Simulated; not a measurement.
# K in [Ar] 4s1: an all-electron calculation

What are the levels of neutral potassium, how large are its shells, and how does its energy divide?

Program: a radial shooting solver on a logarithmic mesh, Libxc functionals. Level of theory: scalar-relativistic Kohn-Sham, exchange-only PBE, spin-polarised, spherical densities, point nucleus; open shells are filled with parallel spins first. These are calculated values, not measurements, unless marked.

## (1) What is computed

| Quantity | Value |
| --- | --- |
| element | potassium (Z = 19) |
| charge | 0 |
| electrons | 19 |
| configuration | [Ar] 4s1 |

Outer shells as boxes (Hund's rule):

K
```
[Ar] core
4s [↑ ]
```

## (2) Self-consistent calculation

Settings of this run:

```text
Z 19
configuration [Ar] 4s1
relativity scalar-relativistic
functional pbe,
spin polarised
nucleus point
c 137.035999084
```

On the command line:

```
python run_ks.py task.json out
```

All runs below come from this command, one after another.

Q: Predict the outcome of this run.

The runs gave:

```
                        quantity                   value
                    total energy      -601.36286 hartree
exchange-correlation share of it                  5.42 %
                            −T/E                  1.0071
          highest occupied level        4s up, -2.297 eV
    most extended occupied level  4s up, <r> = 5.06 bohr
 radius at density 0.001 e/bohr³               4.40 bohr
    maxima of the radial density                       3
         ionisation energy, NIST         4.341 (exp.) eV
```

The radial density shows 3 maxima for 4 occupied principal shells; where shells overlap, one shows as a shoulder or not at all. Relativity lifts −T/E to 1.007. Minus the highest eigenvalue, 2.297 eV, is 53 % of the tabulated ionisation energy (4.341 eV); the potential of a semilocal functional falls off too fast, so its top eigenvalue is too shallow. 

**Sources of the measured values.**

NIST reports: ionisation energy of K 4.34066 eV.

Timing: the run behind this took 0.11 s on one thread of Arm Neoverse V2. The host was shared with other jobs.
